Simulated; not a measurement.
Input of a run:

Contents of input.yaml:

```yaml
crystal:
  lattice:
    - [2.2219760738, 1.2828584843, 7.2598916063]
    - [-2.2219760738, 1.2828584843, 7.2598916063]
    - [0.0, -2.5657169687, 7.2598916063]
  atoms:
    - { symbol: Pb, position: [0.258288, 0.258288, 0.258288] }
    - { symbol: Pb, position: [0.741712, 0.741712, 0.741712] }
    - { symbol: Te, position: [0.5, 0.5, 0.5] }
    - { symbol: S, position: [0.0, 0.0, 0.0] }
hamiltonian:
  xc: pbesol
  pseudopotentials: { kind: paw }
  dispersion: d3bjatm
kpoints:
  mp_grid: { grid: [7, 7, 7] }
scf:
  occupations: { method: fermi_dirac, width: 0.05 }
output:
  forces: true
  stress: true
  eigenvalues: true
relax:
  f_tol: 0.01
  max_steps: 40
  cell: { stress_tol: 0.05 }
```

Potentials or basis: built-in PAW.

Launch:

```console
$ dft run input.yaml --threads 2 --pin off --max-ram 5632MiB --backend cpu --events-out ev --progress --plain --runs-dir out
```

Task: What does it give for the band gap on the k mesh?

Result: 0.43 eV, direct.

Task: Estimate the relaxed volume.

Result: 28.27 Å³/atom.

Task: What does it give for the space group after relaxing (to 0.05 Å)?

Result: R-3m (No. 166).

Step by step:
| step | energy change (eV) | largest force (eV/Å) | volume (Å³) |
| --- | --- | --- | --- |
| 1 | 0.0000 | 0.0419 | 124.17 |
| 2 | -0.1385 | 0.0294 | 109.17 |
| 3 | -0.1623 | 0.0179 | 113.74 |
| 4 | -0.1632 | 0.0039 | 113.09 |
| 5 | -0.1621 | 0.0039 | 113.09 |

Caveat: odd divisions of the mesh miss points on the zone boundary, where band edges often lie, so the gap on the mesh can be too wide; the plane-wave basis is chosen anew once the cell has moved, so the energies of steps on either side of that aren't comparable; spin-orbit coupling is left out, which as a rule narrows the gap of such compounds by several tenths of an eV; the PAW data sets come from PBE, with cores solved anew for the run's functional, which leaves a small shift of forces and pressure. A k mesh can miss the band edges.

The run behind this (4 atoms in its input) took 23 s (wall time) on 2 threads of Intel Xeon Platinum 8488C (Sapphire Rapids), with a peak memory of 0.55 GiB. The host was shared with other jobs. The program was a development build.
